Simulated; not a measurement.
**Mg3S2O: one candidate of a structure search**

Aim: relax a trial structure of Mg3S2O and see where it ends.

Computed with an electronic-structure code (DFT PBE, scalar-relativistic, plane waves, PAW, unless a step's input says otherwise).

## (1) The starting structure

The structure is tetragonal, space group P4/mmm (No. 123). The conventional cell has a = 3.328 Å, b = 3.328 Å, c = 11.124 Å, α = 90.00°, β = 90.00°, γ = 90.00°. Mg (site symmetry 4/mmm) is surrounded by 8 S at 2.90 Å and 6 Mg at 3.18 to 3.33 Å. Around Mg (site symmetry 4mm) lie 4 S at 2.78 Å and 5 Mg at 3.18 to 3.33 Å and 4 O at 3.35 Å. Around S (site symmetry 4mm) lie 8 Mg at 2.78 to 2.90 Å. O (site symmetry 4/mmm) is surrounded by 4 O at 3.33 Å and 8 Mg at 3.35 Å.

As a file:

```cif
data_structure
_symmetry_space_group_name_H-M 'P4/mmm'
_symmetry_Int_Tables_number 123
_cell_length_a 3.3278
_cell_length_b 3.3278
_cell_length_c 11.1243
_cell_angle_alpha 90.000
_cell_angle_beta 90.000
_cell_angle_gamma 90.000
_cell_volume 123.20
loop_
_atom_site_label
_atom_site_type_symbol
_atom_site_symmetry_multiplicity
_atom_site_Wyckoff_symbol
_atom_site_fract_x
_atom_site_fract_y
_atom_site_fract_z
_atom_site_occupancy
Mg1 Mg 1 a 0.00000 0.00000 0.00000 1
Mg2 Mg 2 g 0.00000 0.00000 0.71455 1
S1 S 2 h 0.50000 0.50000 0.84736 1
O1 O 1 d 0.50000 0.50000 0.50000 1
```

The cell is invented: species swapped into a database cell of MgSc3Ru2 (P4/mmm, No. 123), with O on the Mg sites, Mg on the Sc sites and S on the Ru sites. Lengths come from tabulated atomic sizes and are only a guess.

## (2) The guess as it stands, on a coarse mesh

File input.yaml:

```yaml
crystal:
  lattice:
    - [3.3278458, 0.0, 0.0]
    - [0.0, 3.3278458, 0.0]
    - [0.0, 0.0, 11.12434797]
  atoms:
    - { symbol: Mg, position: [0.0, 0.0, 0.0] }
    - { symbol: Mg, position: [0.0, 0.0, 0.71455228] }
    - { symbol: Mg, position: [0.0, 0.0, 0.28544772] }
    - { symbol: S, position: [0.5, 0.5, 0.84736025] }
    - { symbol: S, position: [0.5, 0.5, 0.15263975] }
    - { symbol: O, position: [0.5, 0.5, 0.5] }
basis:
  ecutwfc: 420
kpoints:
  mp_grid: { grid: [6, 6, 2] }
hamiltonian:
  xc: pbe
scf:
  occupations: { method: gaussian, width: 0.1 }
  lower_state_search: "off"
output:
  forces: true
  stress: true
  eigenvalues: true
```

Run with:

```
$ dft run input.yaml --threads 1 --pin off --max-ram 2560MiB --backend cpu --events-out ev --progress --plain --runs-dir out
```

The program printed (excerpt; [...] marks lines left out):

```text
[...]
SCF converged after 11 iterations
Free energy (F): -8142.745066 eV
[...]
E sigma→0 (E₀):  -8142.734980 eV
Entropy (-TS):   -0.020172 eV (-3.362 meV/atom)
Fermi energy:    5.391942 eV
[...]
--- Forces (eV/Å), atoms counted from 1 ---
  atom   1  Mg     0.00000000    -0.00000000     0.00000000
  atom   2  Mg     0.00000000     0.00000000    -1.25420844
  atom   3  Mg     0.00000000     0.00000000     1.25420844
  atom   4  S      0.00000000     0.00000000    -0.42750417
  atom   5  S      0.00000000     0.00000000     0.42750417
  atom   6  O      0.00000000     0.00000000     0.00000000
[...]
--- Stress (GPa, compression-positive) ---
       -3.816333       0.000000       0.000000
        0.000000      -3.816333       0.000000
        0.000000       0.000000     -14.749489
  P = ⅓ Tr σ = -7.4607 GPa (-74.607 kbar)
--- Band table (eV; the first three rows and the last of 20) ---
[...]
```

Run time: 9 s. Hardware: 1 thread of Intel Xeon at 2.50GHz (Skylake/Cascade Lake), shared host; peak memory 0.39 GiB.

Read-out: pressure -7.5 GPa, largest force 1.25 eV/Å, gap on this mesh none (metal). A guess like this is first relaxed loosely on the coarse mesh.

## (3) Spin check on a coarse mesh

Changes to input.yaml since step 2:

```diff
@@ -11,3 +11,3 @@
     - { symbol: S, position: [0.5, 0.5, 0.15263975] }
-    - { symbol: O, position: [0.5, 0.5, 0.5] }
+    - { symbol: O, position: [0.5, 0.5, 0.5], spin: 1.0 }
 basis:
@@ -25 +25,4 @@
   eigenvalues: true
+  populations: true
+magnetization:
+  spin_polarized: true
```

Run with:

```
$ dft run input.yaml --threads 1 --pin off --max-ram 2560MiB --backend cpu --events-out ev --progress --plain --runs-dir out
```

The program printed (excerpt; [...] marks lines left out):

```text
[...]
SCF converged after 15 iterations
Magnetization: 0.6138 μB (24.3069 up, 23.6931 down)
Absolute magnetization: 0.9687 μB (∫|ρ↑−ρ↓|, with the PAW one-centre terms)
Spin contamination: 0.0647 ħ² per cell (⟨S²⟩ above its minimum at these occupations)
Per-site moments (μB) at R_I (Å): [(0.008752655359997393, 1.1969995849069557), (-0.018471801544382545, 1.1461263110549782), (-0.01847180154438249, 1.146126311054978), (-0.011042923588527785, 1.1461263110549782), (-0.011042923588527775, 1.146126311054978), (0.7655517921130529, 1.3727363925)]
Free energy (F): -8142.857153 eV
[...]
E sigma→0 (E₀):  -8142.849148 eV
Entropy (-TS):   -0.016011 eV (-2.669 meV/atom)
Fermi energy:    5.530292 eV
[...]
--- Forces (eV/Å), atoms counted from 1 ---
  atom   1  Mg     0.00000000     0.00000000     0.00000000
  atom   2  Mg     0.00000000     0.00000000    -1.01649430
  atom   3  Mg     0.00000000     0.00000000     1.01649430
  atom   4  S      0.00000000     0.00000000    -0.48186893
  atom   5  S      0.00000000     0.00000000     0.48186893
  atom   6  O      0.00000000     0.00000000     0.00000000
[...]
--- Stress (GPa, compression-positive) ---
       -3.644930       0.000000       0.000000
        0.000000      -3.644930       0.000000
        0.000000       0.000000     -13.736845
  P = ⅓ Tr σ = -7.0089 GPa (-70.089 kbar)
--- Band table (eV; the first three rows and the last of 40) ---
[...]
--- Löwdin populations: 6 sites ---
  site symbol       q [e]    m [muB]
     0     Mg      8.7416     0.0179
     1     Mg      8.7224    -0.0535
     2     Mg      8.7224    -0.0535
     3      S      7.2069    -0.0143
     4      S      7.2069    -0.0143
     5      O      6.7875     0.7765
  spilling = 0.012755 (of n_electrons = 48.000000)
```

Run time: 25 s. Hardware: 1 thread of Intel Xeon at 2.50GHz (Skylake/Cascade Lake), shared host; peak memory 0.45 GiB.

Per atom:

```csv
atom,moment in the atom's sphere (μB),Löwdin electrons
Mg1,0.01,8.74
Mg2,-0.02,8.72
Mg3,-0.02,8.72
S4,-0.01,7.21
S5,-0.01,7.21
O6,0.77,6.79
```

The Löwdin counts miss 0.61 of the 48 electrons, which the atomic orbitals do not span, so they are no charges.

The same cell is solved with trial moments on O. The largest site moment that stays is 0.77 μB and the cell's total 0.61 μB. 

## (4) Coarse relaxation

Changes to input.yaml since step 3:

```diff
@@ -28 +28,6 @@
   spin_polarized: true
+relax:
+  adjacent_minimum: "off"
+  f_tol: 0.04
+  max_steps: 70
+  cell: { stress_tol: 0.4 }
```

Run with:

```
$ dft run input.yaml --threads 1 --pin off --max-ram 2560MiB --backend cpu --events-out ev --progress --plain --runs-dir out
```

The program printed:

```text
Warning: RAYON_NUM_THREADS=1 ignored (pool sized by the plan → 1); use --threads N
Engine: dft, x86_64-unknown-linux-gnu
Pseudopotentials: kind: paw
Pseudopotential: Mg, paw, valence charge 10, recommended cutoff 420 eV (normal), Mg.paw
Pseudopotential: S, paw, valence charge 6, recommended cutoff 420 eV (normal), S.paw
Pseudopotential: O, paw, valence charge 6, recommended cutoff 420 eV (normal), O.paw
Functional definition: PBE
  parameter kappa = 0.804
  parameter beta = 0.06672455060314922
  exchange = pbe_x(kappa = kappa, mu = beta*pi^2/3)
  correlation = pbe_c(beta = beta)
Crystal: 6 atoms, lattice volume = 123.197 Å³
Basis set: ecut = 420 eV, 2461 PW (Γ), exchange–correlation on 48×48×150 points (8 copies of the dense FFT grid, shifted against one another)
Bands: 31, of which v1, the nominal top of the filled ones, is band 24 counted from 1 (23 counted from 0)
Symmetry: 16 space group operations
Space group: P4/mmm (ITA 123), of the structure as read, at distance tolerance 5.0e-5 Å
Magnetic group: BNS 123.339 (UNI 999), of the structure as read, at distance tolerance 5.0e-5 Å
k-points: 20 of 72
Non-local potential: Mg, projectors of the file, l = 0: 3, l = 1: 2, l = 2: 1
Non-local potential: S, projectors of the file, l = 0: 2, l = 1: 2, l = 2: 2
Non-local potential: O, projectors of the file, l = 0: 2, l = 1: 2, l = 2: 1
PAW form: soft (Blöchl's): semilocal exchange-correlation on the pseudo side does not see the compensation charge
PAW one-centre angular grid: Mg, 110 points (default); XC on 64 Gauss nodes
PAW one-centre angular grid: S, 110 points (default); XC on 64 Gauss nodes
PAW one-centre angular grid: O, 110 points (default); XC on 64 Gauss nodes
Starting moments: Σ|m| = 1 μB on 1 of 6 sites
Initial wavefunctions: pseudopotential atomic-orbital guess
Functional: x = pbe(κ = 0.804, μ = 0.2195149727645171), c = pbe(β = 0.06672455060314922)
SCF iter   1: F=—  HF=-8146.350226 eV  |F-HF|=—  |Δ(HF+E_count)|=         —  Δρ=8.75e-2 (↑8.75e-2 ↓8.12e-2)  dr2=8.50e1  dr2_m=2.16e-2  M=0.845 μB ∫|m|=1.188 μB  β_m=0.30  ethr=3.10e-3  ⟨swp⟩=7.1  Hψ=5862  notcnv=0
preconditioner: auto → Kerker (q_TF=auto, 2.332 Å⁻¹)  [metal: Δε(μ)=0.042 eV  Ē_g=8.707 eV  σ=0.100 eV  W_gap=0.23  n_scr=28 (ndim 8)  ℏωp=16.4 eV  f_vac=0.025  D(μ)=4.08/eV (n_scr^D=28)]
spin=Collinear: Kerker preconditioning applied to the charge; magnetization (m = ρ↑ − ρ↓) channel mixes plain (no charge-response kernel on spin).
SCF iter   2: F=—  HF=-8144.407988 eV  |F-HF|=—  |Δ(HF+E_count)|=    1.94e0  Δρ=6.96e-2 (↑3.14e-2 ↓6.96e-2)  dr2=1.79e1  dr2_m=5.16e-1  M=0.000 μB ∫|m|=0.298 μB  β_m=0.30  ethr=3.10e-3  ⟨swp⟩=4.0  Hψ=2739  notcnv=0  defer=57
preconditioner: auto → Resta (q_TF=auto, 2.332 Å⁻¹)  ε∞=4.4  [insulator: Δε(μ)=0.206 eV  Ē_g=8.741 eV  σ=0.100 eV  W_gap=0.83  n_scr=28 (ndim 8)  ℏωp=16.0 eV  f_vac=0.009  D(μ)=0.20/eV (n_scr^D=0)  ε∞_Penn≈4.4]
spin=Collinear: Resta preconditioning applied to the charge; magnetization (m = ρ↑ − ρ↓) channel mixes plain (no charge-response kernel on spin).
SCF iter   3: F=—  HF=-8142.922866 eV  |F-HF|=—  |Δ(HF+E_count)|=    1.49e0  Δρ=2.17e-2 (↑1.43e-2 ↓2.17e-2)  dr2=2.73e0  dr2_m=4.66e-2  M=0.282 μB ∫|m|=0.605 μB  β_m=0.30  ethr=3.10e-3  ⟨swp⟩=2.1  Hψ=2240  notcnv=0  defer=65
SCF iter   4: F=—  HF=-8142.837666 eV  |F-HF|=—  |Δ(HF+E_count)|=   8.52e-2  Δρ=2.23e-2 (↑8.46e-3 ↓2.23e-2)  dr2=1.28e0  dr2_m=1.23e-1  M=0.746 μB ∫|m|=1.020 μB  β_m=1.00  ethr=3.10e-3  ⟨swp⟩=2.0  Hψ=1867  notcnv=0  defer=73
SCF iter   5: F=—  HF=-8142.827208 eV  |F-HF|=—  |Δ(HF+E_count)|=   1.05e-2  Δρ=2.58e-3 (↑2.58e-3 ↓2.26e-3)  dr2=3.13e-2  dr2_m=2.74e-3  M=0.631 μB ∫|m|=0.974 μB  β_m=0.30  ethr=2.67e-3  ⟨swp⟩=2.0  Hψ=1846  notcnv=0  defer=71
SCF iter   6: F=—  HF=-8142.841573 eV  |F-HF|=—  |Δ(HF+E_count)|=   1.44e-2  Δρ=2.22e-3 (↑2.22e-3 ↓1.30e-3)  dr2=1.36e-2  dr2_m=1.51e-3  M=0.625 μB ∫|m|=0.976 μB  β_m=0.30  ethr=6.53e-5  ⟨swp⟩=1.8  Hψ=1506  notcnv=0  defer=69
Mixer restart at iter 6: flushing history
spin-set hold released at iteration 6 (site moments contracting): the magnetisation degrees of freedom join the quasi-Newton model from the next iteration; the mixer history was flushed
SCF iter   7: F=—  HF=-8142.850021 eV  |F-HF|=—  |Δ(HF+E_count)|=   8.45e-3  Δρ=3.61e-3 (↑1.13e-3 ↓3.61e-3)  dr2=3.52e-2  dr2_m=4.85e-3  M=0.585 μB ∫|m|=0.928 μB  β_m=0.30  ethr=2.84e-5  ⟨swp⟩=2.0  Hψ=1434  notcnv=0  defer=69
SCF iter   8: F=—  HF=-8142.852170 eV  |F-HF|=—  |Δ(HF+E_count)|=   2.15e-3  Δρ=1.49e-3 (↑1.46e-3 ↓1.49e-3)  dr2=2.05e-2  dr2_m=2.30e-4  M=0.632 μB ∫|m|=0.984 μB  β_m=0.10  ethr=2.84e-5  ⟨swp⟩=2.0  Hψ=1491  notcnv=0  defer=68
SCF iter   9: F=—  HF=-8142.853900 eV  |F-HF|=—  |Δ(HF+E_count)|=   1.73e-3  Δρ=8.82e-4 (↑8.82e-4 ↓6.47e-4)  dr2=1.52e-3  dr2_m=3.56e-4  M=0.613 μB ∫|m|=0.963 μB  β_m=0.32  ethr=2.84e-5  ⟨swp⟩=1.0  Hψ=1414  notcnv=0  defer=68
SCF iter  10: F=—  HF=-8142.857122 eV  |F-HF|=—  |Δ(HF+E_count)|=   3.22e-3  Δρ=7.86e-4 (↑2.42e-4 ↓7.86e-4)  dr2=3.88e-3  dr2_m=1.33e-4  M=0.622 μB ∫|m|=0.973 μB  β_m=0.42  ethr=3.16e-6  ⟨swp⟩=2.0  Hψ=1591  notcnv=0  defer=68
SCF iter  11: F=—  HF=-8142.857261 eV  |F-HF|=—  |Δ(HF+E_count)|=   1.39e-4  Δρ=5.77e-4 (↑1.01e-4 ↓5.77e-4)  dr2=1.38e-3  dr2_m=1.11e-4  M=0.619 μB ∫|m|=0.971 μB  β_m=0.68  ethr=3.16e-6  ⟨swp⟩=1.7  Hψ=1215  notcnv=0  defer=68
SCF iter  12: F=—  HF=-8142.857229 eV  |F-HF|=—  |Δ(HF+E_count)|=   3.22e-5  Δρ=4.91e-5 (↑3.03e-5 ↓4.91e-5)  dr2=7.20e-6  dr2_m=1.46e-6  M=0.614 μB ∫|m|=0.968 μB  β_m=0.80  ethr=2.88e-6  ⟨swp⟩=1.0  Hψ=1192  notcnv=0  defer=68
SCF iter  13: F=—  HF=-8142.857153 eV  |F-HF|=—  |Δ(HF+E_count)|=   7.59e-5  Δρ=1.39e-5 (↑8.65e-6 ↓1.39e-5)  dr2=5.34e-7  dr2_m=1.15e-7  M=0.614 μB ∫|m|=0.968 μB  β_m=0.90  ethr=1.50e-8  ⟨swp⟩=2.0  Hψ=1662  notcnv=0  defer=68
SCF iter  14: F=—  HF=-8142.857153 eV  |F-HF|=—  |Δ(HF+E_count)|=   1.54e-7  Δρ=9.07e-6 (↑1.76e-6 ↓9.07e-6)  dr2=3.11e-7  dr2_m=1.96e-8  M=0.614 μB ∫|m|=0.969 μB  β_m=0.95  ethr=1.11e-9  ⟨swp⟩=2.0  Hψ=1543  notcnv=0  defer=68
SCF iter  15: F=-8142.857153 eV  HF=-8142.857153 eV  |F-HF|=5.49e-9  |Δ(HF+E_count)|=   2.97e-9  Δρ=9.81e-7 (↑9.81e-7 ↓7.12e-7)  dr2=6.47e-9  dr2_m=3.18e-10  M=0.614 μB ∫|m|=0.969 μB  ethr=2.08e-10  ⟨swp⟩=8.6  Hψ=4845  notcnv=0
SCF 1 converged in 15 iterations: F = -8142.857153 eV  dr2 = 6.47e-9
relax step   1: F+E_penalty+E_count = -8142.85715337 eV  Δ(F+E_penalty+E_count) = +0.000e0 eV  max|allowed force component| = 1.016e0 eV/Å  Δτ_max = 0.0000 Å  P = -7.009 GPa  Ω = 123.197 Å³  (15 SCF iters, dr2 threshold 1.00e-7 eV, accepted)
[... from here on, the SCF cycles and remarks between the steps are left out ...]
relax step   2: F+E_penalty+E_count = -8143.85710613 eV  Δ(F+E_penalty+E_count) = -1.000e0 eV  max|allowed force component| = 1.561e0 eV/Å  Δτ_max = 0.1416 Å  P = -7.076 GPa  Ω = 114.624 Å³  energy of the carried Pulay correction = +5.455e-3 eV  (11 SCF iters, dr2 threshold 6.00e-7 eV, accepted)
relax step   3: F+E_penalty+E_count = -8145.04745347 eV  Δ(F+E_penalty+E_count) = -1.190e0 eV  max|allowed force component| = 1.790e0 eV/Å  Δτ_max = 0.1958 Å  P = -6.584 GPa  Ω = 106.108 Å³  energy of the carried Pulay correction = +1.128e-2 eV  (10 SCF iters, dr2 threshold 6.00e-7 eV, accepted)
relax step   4: F+E_penalty+E_count = -8145.94186606 eV  Δ(F+E_penalty+E_count) = -8.944e-1 eV  max|allowed force component| = 1.266e0 eV/Å  Δτ_max = 0.1951 Å  P = -5.416 GPa  Ω = 99.261 Å³  energy of the carried Pulay correction = +1.629e-2 eV  (11 SCF iters, dr2 threshold 6.00e-7 eV, accepted)
relax step   5: F+E_penalty+E_count = -8146.36941398 eV  Δ(F+E_penalty+E_count) = -4.275e-1 eV  max|allowed force component| = 2.477e-1 eV/Å  Δτ_max = 0.1957 Å  P = -1.370 GPa  Ω = 91.609 Å³  energy of the carried Pulay correction = +2.226e-2 eV  (9 SCF iters, dr2 threshold 6.00e-7 eV, accepted)
relax step   6: F+E_penalty+E_count = -8146.37262299 eV  Δ(F+E_penalty+E_count) = -3.209e-3 eV  max|allowed force component| = 2.279e-1 eV/Å  Δτ_max = 0.0599 Å  P = +0.718 GPa  Ω = 89.243 Å³  energy of the carried Pulay correction = +2.420e-2 eV  (7 SCF iters, dr2 threshold 6.00e-7 eV, accepted)
relax step   7: F+E_penalty+E_count = -8146.38915577 eV  Δ(F+E_penalty+E_count) = -1.653e-2 eV  max|allowed force component| = 2.901e-3 eV/Å  Δτ_max = 0.0292 Å  P = -0.003 GPa  Ω = 90.004 Å³  energy of the carried Pulay correction = +2.357e-2 eV  (7 SCF iters, dr2 threshold 6.00e-7 eV, accepted)
relax step   8: F+E_penalty+E_count = -8146.38283057 eV  Δ(F+E_penalty+E_count) = +6.325e-3 eV  max|allowed force component| = 3.088e-3 eV/Å  Δτ_max = 0.0000 Å  P = -0.123 GPa  Ω = 90.004 Å³  stress off target by 1.91e-1 GPa  SCF on the basis re-selected at this cell (its energy is not comparable with the rows above)  (5 SCF iters)
basis re-selected at this cell: Δ(F+E_penalty+E_count) = +6.325e-3 eV, ΔP = -0.120 GPa vs the last step (what re-selecting the basis moved, of the pressure what is left beyond the Pulay correction that the steps carried, after the strain that the cell walked since its last selection, with what the two solves' SCF thresholds leave and, on support functions, any second-order correction that the steps lacked; it is no measure of the basis error at this ecutwfc). The dense FFT grid was sized anew with the basis: this SCF ran on 24×24×64 points, the steps before it on 24×24×75, so part of this shift can come from that change (see relax.cell in the input reference). This SCF's stress stands 1.91e-1 GPa from its target on what of the cell is left free (relax.cell.stress_tol is 4.00e-1 GPa) and its largest allowed force component is 3.09e-3 eV/Å (relax.f_tol is 4.00e-2 eV/Å): within both
SCF converged after 5 iterations
Magnetization: 0.0000 μB (24.0000 up, 24.0000 down)
Absolute magnetization: 0.0000 μB (∫|ρ↑−ρ↓|, with the PAW one-centre terms)
Spin contamination: 0.0000 ħ² per cell (⟨S²⟩ above its minimum at these occupations)
Per-site moments (μB) at R_I (Å): [(6.850611324808909e-10, 1.13010410658948), (1.9094665107881457e-8, 1.0743430322200642), (1.9094665047360844e-8, 1.0743430322200638), (2.5266681949599305e-8, 1.1275265940762143), (2.5266681959551035e-8, 1.1275265940762143), (-1.828190043810862e-7, 1.0743430322200638)]
Free energy (F): -8146.382831 eV
Harris-Foulkes:  -8146.382831 eV  (|F-HF|=1.18e-9)
Internal energy: -8146.379107 eV  (E = F + TS)
E sigma→0 (E₀):  -8146.380969 eV
Entropy (-TS):   -0.003723 eV (-0.621 meV/atom)
Fermi energy:    8.776055 eV
--- Per-component energies (eV) ---
  E_band       = -976.075018
  E_kinetic    = 620.416725
  E_local      = -5001.121086  (includes V_loc(G=0)·N_el)
  E_nonlocal   = 390.494691
  E_hartree    = 1766.284772
  E_xc         = -358.516267
  E_vxc        = -385.955080  (∫ρ·V_xc dr)
  E_paw        = -2236.801158  (= ΣΔE_a)
  E_vpaw       = -132.483118  (= ΣTr[D̂ρ^β])
  E_aug_tail   = 0.002331  (compensation charges beyond the density's cutoff)
  E_ewald      = -3327.139116
  E_smearing   = -0.003723  (= −TS)
  E_closure    = -0.000000  (closes the sum)
  Σ components = -8146.382831   (vs F -8146.382831, Δ=0.00e0)
--- Forces (eV/Å), atoms counted from 1 ---
  atom   1  Mg     0.00000000    -0.00000000     0.00000000
  atom   2  Mg     0.00000000     0.00000000     0.00037751
  atom   3  Mg     0.00000000     0.00000000    -0.00037751
  atom   4  S      0.00000000     0.00000000     0.00308813
  atom   5  S      0.00000000     0.00000000    -0.00308813
  atom   6  O      0.00000000     0.00000000     0.00000000
  max |Σ_I F_I| component: 4.34e-19 eV/Å
--- Stress (GPa, compression-positive) ---
       -0.190818       0.000000       0.000000
        0.000000      -0.190818       0.000000
        0.000000       0.000000       0.012275
  P = ⅓ Tr σ = -0.1231 GPa (-1.231 kbar)
--- Band table (eV; the first three rows and the last of 40) ---
  k-point 0 ↑: bands = ["-68.1749", "-68.1720", "-67.9933", "-34.9613", "-34.9283", "-34.9096", "-34.9096", "-34.9066", "-34.9066", "-34.7436", "-34.7436", "-34.7361", "-8.9047", "-5.7329", "-5.1827", "2.1844", "3.2361", "6.4628", "6.4628", "6.9653", "7.7283", "7.7283", "8.0297", "8.0297", "8.2724", "11.8541", "12.4047", "13.3457", "13.5693", "14.6069", "14.8643"]
[... 3 lines left out ...]
--- Relaxed structure (7 steps of the walk, 7 accepted, 1 SCFs on fresh bases) ---
  F+E_penalty+E_count = -8146.38283057 eV   max|allowed force component| = 3.088e-3 eV/Å   (the final SCF, on the basis selected at the relaxed cell)
  cell:  # Å, volume = 90.0037 Å³
    - [3.1086737337880734, 2.576123569440961e-34, 0.0]
    - [2.576123569440961e-34, 3.1086737337880734, 0.0]
    - [0.0, 0.0, 9.313441229891675]
  atoms:
    - { symbol: Mg, position: [-1.368271005028302e-34, -1.6926772656174155e-35, -2.0791911947318765e-19] }
    - { symbol: Mg, position: [3.5775115497022514e-35, 1.2914081976413342e-35, 0.6499874304136936] }
    - { symbol: Mg, position: [4.300926207461949e-35, 1.0201277009814478e-35, 0.3500125695863066] }
    - { symbol: S, position: [0.5, 0.5, 0.8244305033547193] }
    - { symbol: S, position: [0.5, 0.5, 0.17556949664528082] }
    - { symbol: O, position: [0.5, 0.5, 0.49999999999999994] }
--- Löwdin populations: 6 sites ---
  site symbol       q [e]    m [muB]
     0     Mg      8.5990    -0.0000
     1     Mg      8.5881     0.0000
     2     Mg      8.5881     0.0000
     3      S      7.2031     0.0000
     4      S      7.2031     0.0000
     5      O      7.2305    -0.0000
  spilling = 0.012250 (of n_electrons = 48.000000)
```

It took 2.6 min on 1 thread of Intel Xeon at 2.50GHz (Skylake/Cascade Lake), shared host; peak memory 0.47 GiB.

The steps of the relaxation:

| step | E - E(step 1) (eV/cell) | largest force component (eV/Å) | pressure (GPa) | volume (Å³) |
| --- | --- | --- | --- | --- |
| 1 | 0.0000 | 1.0165 | -7.01 | 123.20 |
| 2 | -1.0000 | 1.5612 | -7.08 | 114.62 |
| 3 | -2.1903 | 1.7896 | -6.58 | 106.11 |
| 4 | -3.0847 | 1.2663 | -5.42 | 99.26 |
| 5 | -3.5123 | 0.2477 | -1.37 | 91.61 |
| 6 | -3.5155 | 0.2279 | 0.72 | 89.24 |
| 7 | -3.5320 | 0.0029 | 0.00 | 90.00 |
| 8 | -3.5257 | 0.0031 | -0.12 | 90.00 |

Step 1 is the start. Step 8 repeats the geometry before it on a plane-wave basis chosen anew for that cell, so its energy need not be comparable with the rows above.

|  | before | after | change |
| --- | --- | --- | --- |
| a (Å) | 3.328 | 3.109 | -6.6 % |
| b (Å) | 3.328 | 3.109 | -6.6 % |
| c (Å) | 11.124 | 9.313 | -16.3 % |
| volume (Å³/atom) | 20.53 | 15.00 | -26.9 % |
| shortest distance (Å) | 2.778 | 2.604 | -6.3 % |
| space group (0.01 Å) | P4/mmm | P4/mmm | same |

Forces and stress were held to the start's 16 operations: a distortion of lower symmetry was not tested.

By site:

```csv
atom,Löwdin electrons
Mg1,8.60
Mg2,8.59
Mg3,8.59
S4,7.20
S5,7.20
O6,7.23
```

The Löwdin counts miss 0.59 of the 48 electrons, which the atomic orbitals do not span, so they are no charges.

(Continued in part 2 of 2.)
